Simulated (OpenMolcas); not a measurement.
# Ag³⁺ among point charges: CASSCF and CASPT2 levels and susceptibility, part 2 of 2

Aim: the splitting of the states of Ag³⁺ in the field of 2 point charges, its lowest levels with spin-orbit coupling and its magnetic susceptibility.

OpenMolcas 26.06; ANO-RCC-VTZP, DKH2, active space 8 electrons in 5 orbitals (4d), orbitals: per spin and parity. Surroundings: 2 point charges of -2.5 e arranged as a linear pair (D∞h), 1.94 Å from the ion.

## 6. CASPT2: IPEA 0.25, imaginary shift 0.1 (closed shells correlated: 4s 4p)

File a.inp:

```
>>> COPY JOB001 $Project.JobIph
&CASPT2
Multistate=10 1 2 3 4 5 6 7 8 9 10
NoMult
Frozen=8 6
IPEA=0.25
Imaginary=0.1
MaxIter=60
WThr=0.0 0.3 0.05
PrWF=0.5
NoMix
>>> COPY JOB002 $Project.JobIph
&CASPT2
Multistate=15 1 2 3 4 5 6 7 8 9 10 11 12 13 14 15
NoMult
Frozen=8 6
IPEA=0.25
Imaginary=0.1
MaxIter=60
WThr=0.0 0.3 0.05
PrWF=0.5
NoMix
```

The log of the run:

```text
Orbital specifications:
      -----------------------

      Symmetry species                           1   2
                                                ag  au
      Frozen orbitals                            8   6
      Inactive orbitals                          1   3
      Active orbitals                            5   0
      Secondary orbitals                        22  23
      Deleted orbitals                           0   0
      Number of basis functions                 36  32
Type of calculation                        SS-CASPT2
      Fock operator                              state-specific
      IPEA shift                                 0.25
      Real shift                                 0.00
      Imaginary shift                            0.10
      The input orbitals will be transformed to quasi-canonical
Reference energy:       -5313.8736675475
      E2 (Non-variational):      -0.4473368315
      Shift correction:          -0.0001199359
      E2 (Variational):          -0.4474567674
      Total energy:           -5314.3211243149
      Residual norm:              0.0000009231
      Reference weight:           0.94227
      Contributions to the CASPT2 correlation energy
      Active & Virtual Only:         -0.1821232460
      One Inactive Excited:          -0.1906409982
      Two Inactive Excited:          -0.0745725873
Reference energy:       -5313.8736675475
      E2 (Non-variational):      -0.4473368254
      Shift correction:          -0.0001199358
      E2 (Variational):          -0.4474567612
      Total energy:           -5314.3211243087
      Residual norm:              0.0000009231
      Reference weight:           0.94227
      Contributions to the CASPT2 correlation energy
      Active & Virtual Only:         -0.1821232400
      One Inactive Excited:          -0.1906409979
      Two Inactive Excited:          -0.0745725875
::    CASPT2 Root  1     Total energy:  -5314.32112431
::    CASPT2 Root  2     Total energy:  -5314.32112431
::    CASPT2 Root  3     Total energy:  -5314.31151013
::    CASPT2 Root  4     Total energy:  -5314.28429877
::    CASPT2 Root  5     Total energy:  -5314.28429813
::    CASPT2 Root  6     Total energy:  -5314.26168056
::    CASPT2 Root  7     Total energy:  -5314.26167946
::    CASPT2 Root  8     Total energy:  -5314.23168436
::    CASPT2 Root  9     Total energy:  -5314.23168435
::    CASPT2 Root 10     Total energy:  -5314.15374863
Orbital specifications:
      -----------------------

      Symmetry species                           1   2
                                                ag  au
      Frozen orbitals                            8   6
      Inactive orbitals                          1   3
      Active orbitals                            5   0
      Secondary orbitals                        22  23
      Deleted orbitals                           0   0
      Number of basis functions                 36  32
Type of calculation                        SS-CASPT2
      Fock operator                              state-specific
      IPEA shift                                 0.25
      Real shift                                 0.00
      Imaginary shift                            0.10
      The input orbitals will be transformed to quasi-canonical
Reference energy:       -5313.8375655855
      E2 (Non-variational):      -0.4472860457
      Shift correction:          -0.0000982356
      E2 (Variational):          -0.4473842812
      Total energy:           -5314.2849498668
      Residual norm:              0.0000006871
      Reference weight:           0.94426
      Contributions to the CASPT2 correlation energy
      Active & Virtual Only:         -0.1831608278
      One Inactive Excited:          -0.1881461934
      Two Inactive Excited:          -0.0759790245
Reference energy:       -5313.8166959028
      E2 (Non-variational):      -0.4551446398
      Shift correction:          -0.0001125964
      E2 (Variational):          -0.4552572362
      Total energy:           -5314.2719531389
      Residual norm:              0.0000008287
      Reference weight:           0.94152
      Contributions to the CASPT2 correlation energy
      Active & Virtual Only:         -0.1860379874
      One Inactive Excited:          -0.1938215065
      Two Inactive Excited:          -0.0752851458
::    CASPT2 Root  1     Total energy:  -5314.28494987
::    CASPT2 Root  2     Total energy:  -5314.27195314
::    CASPT2 Root  3     Total energy:  -5314.27195314
::    CASPT2 Root  4     Total energy:  -5314.25684363
::    CASPT2 Root  5     Total energy:  -5314.25682954
::    CASPT2 Root  6     Total energy:  -5314.21917848
::    CASPT2 Root  7     Total energy:  -5314.21405319
::    CASPT2 Root  8     Total energy:  -5314.21405324
::    CASPT2 Root  9     Total energy:  -5314.20582829
::    CASPT2 Root 10     Total energy:  -5314.20582829
::    CASPT2 Root 11     Total energy:  -5314.18178300
::    CASPT2 Root 12     Total energy:  -5314.18178473
::    CASPT2 Root 13     Total energy:  -5314.12118935
::    CASPT2 Root 14     Total energy:  -5314.12118943
::    CASPT2 Root 15     Total energy:  -5314.05351143
```

This run: 4.9 s of run time, 1 thread, shared host.

SS-CASPT2: lowest energy less the reference's lowest, -0.4475 hartree; reference weights 0.937 to 0.944.

States without spin-orbit coupling:

```
 state  degeneracy  E (cm-1)  free-ion L (%)
   3Pi           2         0          F (77)
3Sigma           1      2110          F (91)
1Sigma           1      7939          G (57)
3Delta           2      8082         F (100)
   1Pi           2     10792          G (68)
  3Phi           2     13047         F (100)
1Delta           2     14110          D (79)
   3Pi           2     19630          P (77)
1Sigma           1     22375          D (49)
1Delta           2     23499          G (79)
   1Pi           2     25305          D (68)
  1Phi           2     30582         G (100)
3Sigma           1     36735          P (91)
1Gamma           2     43881         G (100)
1Sigma           1     58734          S (88)
```

With spin-orbit coupling:

```tsv
E (cm-1)	Degeneracy	2S+1	g
0	1	3	
310	2	3	0.00 0.00 2.49
460	2	3	0.00 0.00 5.89
3040	1	3	
5160	2	3	0.00 0.00 3.38
5620	1	3	
7810	2	3	0.00 0.00 7.89
9830	2	3	0.00 0.00 4.05
11100	2	3	0.00 0.00 0.76
11110	1	1	
12220	2	3	0.00 0.00 10.00
14130	2	1	0.00 0.00 1.40
14480	2	1	0.00 0.00 3.47
15510	2	3	0.00 0.00 6.11
19710	2	3	0.00 0.00 3.03
20850	2	3	0.00 0.00 2.01
21050	2	3	0.00 0.00 5.45
21630	1	3	
22610	1	3	
25480	1	1	
26350	2	1	0.00 0.00 4.11
28530	2	1	0.00 0.00 2.00
32820	2	1	0.00 0.00 6.01
38580	1	3
```

Powder χT (cm³ K/mol): 0.03 at 2 K, 0.07 at 5 K, 0.13 at 10 K, 0.26 at 20 K, 0.66 at 50 K, 1.31 at 100 K, 1.84 at 150 K, 2.19 at 200 K, 2.40 at 250 K, 2.53 at 300 K.

## 7. The methods side by side

A. CASSCF
B. SS-CASPT2, IPEA 0.25, imaginary shift 0.1 (closed shells correlated: 4s 4p)

```
method  ground state  first state of that spin (cm-1)  first gap with spin-orbit (cm-1)  χT at 300 K
     A           3Pi                      3Sigma 1720                             333.5         2.56
     B           3Pi                      3Sigma 2110                             312.3         2.53
```

## 8. What came out

What follows sums up all 2 parts.

```
                                            quantity                                                                        value
                                              method  SS-CASPT2, IPEA 0.25, imaginary shift 0.1 (closed shells correlated: 4s 4p)
                              spin-free ground state                                              3Pi, 2-fold in its orbital part
first state of the same spin within the active space                                                          3Sigma at 2110 cm⁻¹
                                        lowest level                                                                       1-fold
                                          next level                                                                   312.3 cm⁻¹
                                         χT at 300 K                                                               2.53 cm³ K/mol
                           effective moment at 300 K                                                                      4.50 μB
```

Cost by method:

```
                                              method  time of its own steps  time with the reference
                                           A. CASSCF                  7.2 s                    7.2 s
B. SS-CASPT2, IPEA 0.25, imaginary shift 0.1, +4s 4p                  4.9 s                     12 s
```

Times are of one thread on a shared host.

The spin-free ground state (3Pi) comes to 77 % from free-ion F terms and keeps the highest spin of the shell. χT at 300 K is 2.53, against 1.00 cm³ K/mol for the spin alone, so orbital moment adds to it. The field of point charges can differ much from that of real complexes. This is an electrostatic model: the charges have no orbitals.

Run times: of two timed runs behind this, the shorter needed 4.9 s of wall time and the longer 7.2 s, on one thread (processor not recorded).
